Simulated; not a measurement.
**InP: stress in a strained cell**

InP is deformed so: equal xx and yy strain of +2 %. What stress and forces result, by LAPW, PAW and all-electron datasets made for the crystal?

Program: an electronic-structure code. Level of theory: DFT PBE, scalar-relativistic. These are calculated values, not measurements.

**1. The starting structure**

The structure is cubic, space group Fm-3m (No. 225). The conventional cell has a = 5.710 Å, b = 5.710 Å, c = 5.710 Å, α = 90.00°, β = 90.00°, γ = 90.00°. Around In (site symmetry m-3m) lie 6 P at 2.85 Å. Around P (site symmetry m-3m) lie 6 In at 2.85 Å.

Structure file:

```
In P
1.0
     0.00000    2.85500    2.85500
     2.85500    0.00000    2.85500
     2.85500    2.85500    0.00000
In P
1 1
Direct
  0.00000 0.00000 0.00000
  0.50000 0.50000 0.50000
```

Atoms are numbered in the order of the input: In1, P2.

**2. The deformed structure**

Space group Fm-3m before, I4/mmm after.

**3. All-electron LAPW**

File input.yaml:

```yaml
crystal:
  lattice:
    - [0.0, 2.9121, 2.855]
    - [2.9121, 0.0, 2.855]
    - [2.9121, 2.9121, 0.0]
  atoms:
    - { symbol: In, position: [0.0, 0.0, 0.0] }
    - { symbol: P, position: [0.5, 0.5, 0.5] }
kpoints:
  mp_grid: { grid: [11, 11, 11] }
  band_path:
    path:
      - [0.0, 0.0, 0.0]
      - [0.0, 0.5, 0.5]
      - [0.25, 0.75, 0.5]
      - [0.0, 0.5, 0.0]
      - [0.0, 0.0, 0.0]
      - [0.5, 0.5, 0.0]
      - [0.38005, 0.61995, 0.0]
      - [-0.38005, 0.38005, 0.0]
      - [0.0, 0.0, 0.0]
    npoints: 5
scf:
  occupations: { method: fermi_dirac, width: 0.03 }
hamiltonian:
  xc: pbe
  pseudopotentials: { kind: all_electron, lapw: { basis_error: 0.00025 } }
output:
  forces: true
  stress: true
  eigenvalues: true
```

Run with:

```console
> dft run input.yaml --threads 1 --pin off --max-ram 3072MiB --backend cpu --events-out ev --progress --plain --runs-dir out
```

Standard output (excerpt; [...] marks lines left out):

```text
LAPW: plane waves up to 7.483 Å⁻¹, error target 2.5e-4 eV per atom; small_component_spin mean_spin; P in spheres of 1.245 Å, 13 of its electrons in bands, Dirac shells []; In in spheres of 1.610 Å, 21 of its electrons in bands, Dirac shells []
[...]
Pseudopotentials: kind: all_electron
Pseudopotential: In, LAPW, valence charge 21, Koelling and Harmon's equation, gaussian nucleus
Pseudopotential: P, LAPW, valence charge 13, Koelling and Harmon's equation, gaussian nucleus
Functional definition: PBE
[...]
Crystal: 2 atoms, lattice volume = 48.423 Å³
Basis set: ecut = 213.3540978874155 eV, 331 PW (Γ), exchange–correlation at level 2
Bands: 21, of which v1, the nominal top of the filled ones, is band 17 counted from 1 (16 counted from 0)
Symmetry: 16 space group operations
Space group: I4/mmm (ITA 139), of the structure as read, at distance tolerance 3.6e-5 Å
k-points: 126 of 1331
[...]
SCF iter   1: F=—  HF=-169355.082207 eV  |F-HF|=—  |Δ(HF+E_count)|=         —  Δρ=2.71e-2  dr2=7.58e-1  ethr=2.23e-3  ⟨swp⟩=2.0  Hψ=17510  notcnv=0
[...]
the basis was enlarged: its passes take 146.9 KiB over the memory plan, 1 of 1 planned eigensolver slots
[...]
SCF iter   8: F=-169354.797473 eV  HF=-169354.797473 eV  |F-HF|=6.93e-9  |Δ(HF+E_count)|=   2.46e-6  Δρ=1.12e-5  dr2=8.44e-8  ethr=6.13e-9  ⟨swp⟩=3.0  Hψ=8256  notcnv=0
[...]
NSCF: frozen V_eff on 41 k-points
SCF converged after 8 iterations
Free energy (F): -169354.797473 eV
[...]
E sigma→0 (E₀):  -169354.796036 eV
Entropy (-TS):   -0.002875 eV (-1.437 meV/atom)
Fermi energy:    9.582135 eV
[...]
--- Forces (eV/Å), atoms counted from 1 ---
  atom   1  In    -0.00000000     0.00000000     0.00000000
  atom   2  P      0.00000000     0.00000000     0.00000000
[...]
--- Stress (GPa, compression-positive) ---
       -7.366735       0.000000       0.000000
        0.000000      -7.366735       0.000000
        0.000000       0.000000      -6.047002
  P = ⅓ Tr σ = -6.9268 GPa (-69.268 kbar)
--- Band table (eV; the first three rows and the last of 126) ---
  k-point 0: bands = ["-158.2984", "-108.7899", "-108.7869", "-108.7869", "-105.4232", "-63.9077", "-63.9077", "-63.9025", "-4.4891", "-4.4872", "-4.4775", "-4.4775", "-4.4722", "-1.5108", "9.1627", "9.2905", "9.4652", "9.4652", "16.6144", "16.6144", "16.7502"]
[...]
```

Run time: 25 s. Hardware: 1 thread of Arm Neoverse V2, shared host; peak memory 0.49 GiB.

Read from it: pressure -6.93 GPa; no gap.

**4. PAW with frozen cores**

File input.yaml:

```yaml
crystal:
  lattice:
    - [0.0, 2.9121, 2.855]
    - [2.9121, 0.0, 2.855]
    - [2.9121, 2.9121, 0.0]
  atoms:
    - { symbol: In, position: [0.0, 0.0, 0.0] }
    - { symbol: P, position: [0.5, 0.5, 0.5] }
kpoints:
  mp_grid: { grid: [11, 11, 11] }
scf:
  occupations: { method: fermi_dirac, width: 0.03 }
hamiltonian:
  xc: pbe
  pseudopotentials: { kind: paw }
output:
  forces: true
  stress: true
  eigenvalues: true
  efg: { contact_densities: true }
```

Run with:

```console
> dft run input.yaml --threads 1 --pin off --max-ram 3072MiB --backend cpu --events-out ev --progress --plain --runs-dir out
```

Standard output (excerpt; [...] marks lines left out):

```text
In: output.efg is read without spin–orbit coupling, which moves field gradients at and beside such atoms by some per cent and up to a factor of two; PAW files take it under magnetization.noncollinear and magnetization.spin_orbit
[...]
Pseudopotentials: kind: paw
Pseudopotential: In, paw, valence charge 13, recommended cutoff 420 eV (normal)
Pseudopotential: P, paw, valence charge 5, recommended cutoff 420 eV (normal)
[... 1 set-up line as earlier in the session ...]
[...]
Crystal: 2 atoms, lattice volume = 48.423 Å³
Basis set: ecut = 420 eV, 941 PW (Γ), exchange–correlation on 60×60×60 points (8 copies of the dense FFT grid, shifted against one another)
Bands: 13, of which v1, the nominal top of the filled ones, is band 9 counted from 1 (8 counted from 0)
[... 2 set-up lines as earlier in the session ...]
k-points: 126 of 1331
[...]
Fermi energy:    7.396932 eV
[...]
--- Forces (eV/Å), atoms counted from 1 ---
  atom   1  In     0.00000000     0.00000000     0.00000000
  atom   2  P      0.00000000     0.00000000     0.00000000
[...]
--- Stress (GPa, compression-positive) ---
       -7.373858       0.000000       0.000000
        0.000000      -7.373858       0.000000
        0.000000       0.000000      -6.055817
  P = ⅓ Tr σ = -6.9345 GPa (-69.345 kbar)
--- PAW observables at the nuclei: V_zz in 10²¹ V/m², potentials from the cell's mean, atoms counted from 1 ---
  atom   1  In V_zz =    -1.746595   η = 0.0000   by run symmetry: allowed
            electrostatic potential = -7936.826397 V   contact ρ = 1133023.992587 e/Å³
  atom   2  P  V_zz =    +0.216465   η = 0.0000   by run symmetry: allowed
            electrostatic potential = -1495.309781 V   contact ρ = 16026.903214 e/Å³
--- Band table (eV; the first three rows and the last of 126) ---
  k-point 0: bands = ["-6.6715", "-6.6703", "-6.6601", "-6.6601", "-6.6554", "-3.6959", "6.9782", "7.1053", "7.2800", "7.2800", "14.4289", "14.4289", "14.5646"]
[...]
```

Run time: 5.4 s. Hardware: 1 thread of Arm Neoverse V2, shared host; peak memory 0.4 GiB.

Read from it: pressure -6.93 GPa; no gap; Vzz In1 -1.75 (η = 0.00), P2 0.22 (η = 0.00) (10²¹ V/m²).

**5. Datasets made for this crystal**

Changes to input.yaml since step 4:

```diff
@@ -14,3 +14,3 @@
   xc: pbe
-  pseudopotentials: { kind: paw }
+  pseudopotentials: { kind: all_electron, datasets: crystal }
 output:
```

Run with:

```console
> dft run input.yaml --threads 1 --pin off --max-ram 3072MiB --backend cpu --events-out ev --progress --plain --runs-dir out
```

Standard output (excerpt; [...] marks lines left out):

```text
[...]
In: output.efg is read without spin–orbit coupling, which moves field gradients at and beside such atoms by some per cent and up to a factor of two; PAW files take it under magnetization.noncollinear and magnetization.spin_orbit
[...]
[... 1 set-up line as earlier in the session ...]
Pseudopotential: In, paw, valence charge 13, recommended cutoff 240 eV (normal), Koelling and Harmon's equation, gaussian nucleus
Pseudopotential: P, paw, valence charge 5, recommended cutoff 240 eV (normal), Koelling and Harmon's equation, gaussian nucleus
[... 1 set-up line as earlier in the session ...]
[...]
Crystal: 2 atoms, lattice volume = 48.423 Å³
Basis set: ecut = 240 eV, 411 PW (Γ), exchange–correlation on 48×48×48 points (8 copies of the dense FFT grid, shifted against one another)
Bands: 13, of which v1, the nominal top of the filled ones, is band 9 counted from 1 (8 counted from 0)
[... 1 set-up line as earlier in the session ...]
[...]
--- Forces (eV/Å), atoms counted from 1 ---
  atom   1  In     0.00000000     0.00000000    -0.00000000
  atom   2  P      0.00000000     0.00000000     0.00000000
[...]
--- Stress (GPa, compression-positive) ---
       -7.366224       0.000000       0.000000
        0.000000      -7.366224       0.000000
        0.000000       0.000000      -6.046153
  P = ⅓ Tr σ = -6.9262 GPa (-69.262 kbar)
--- PAW observables at the nuclei: V_zz in 10²¹ V/m², potentials from the cell's mean, atoms counted from 1 ---
  atom   1  In V_zz =    -1.748523   η = -0.0000   by run symmetry: allowed
            electrostatic potential = -7936.743612 V   contact ρ = 1132965.085290 e/Å³
  atom   2  P  V_zz =    +0.211852   η = 0.0000   by run symmetry: allowed
            electrostatic potential = -1495.252516 V   contact ρ = 16039.862073 e/Å³
--- Band table (eV; the first three rows and the last of 126) ---
  k-point 0: bands = ["-4.4890", "-4.4871", "-4.4773", "-4.4773", "-4.4719", "-1.5110", "9.1626", "9.2903", "9.4650", "9.4650", "16.6143"]
[...]
```

Run time: 8.7 s. Hardware: 1 thread of Arm Neoverse V2, shared host; peak memory 0.47 GiB.

Result: pressure -6.93 GPa; no gap; Vzz In1 -1.75 (η = 0.00), P2 0.21 (η = 0.00) (10²¹ V/m²).

**6. Side by side**

Stress (GPa, compression positive):

| method | xx | yy | zz | yz | xz | xy |
| --- | --- | --- | --- | --- | --- | --- |
| LAPW | -7.37 | -7.37 | -6.05 | 0.00 | 0.00 | 0.00 |
| PAW | -7.37 | -7.37 | -6.06 | 0.00 | 0.00 | 0.00 |
| crystal datasets | -7.37 | -7.37 | -6.05 | 0.00 | 0.00 | 0.00 |

| method | pressure (GPa) | Vzz In1 (10²¹ V/m²) | Vzz P2 (10²¹ V/m²) | SCF cycles, all passes |
| --- | --- | --- | --- | --- |
| LAPW | -6.93 | – | – | 8 |
| PAW | -6.93 | -1.75 | 0.22 | 7 |
| crystal datasets | -6.93 | -1.75 | 0.21 | 8 |

**7. Summary of results**

```
                                 quantity                                              value
                                 pressure  LAPW -6.93, PAW -6.93, crystal datasets -6.93 GPa
largest shear or deviatoric stress (LAPW)                                           0.88 GPa
```

What this shows: The largest part of the stress beyond the pressure is 0.88 GPa in size, in the zz component; the atoms are carried along and not relaxed. No run of the undeformed cell stands beside it, so the pressure holds what the given cell had before the change. PAW: stress within 0.01 GPa of LAPW. Crystal datasets: stress within 0.01 GPa of LAPW.
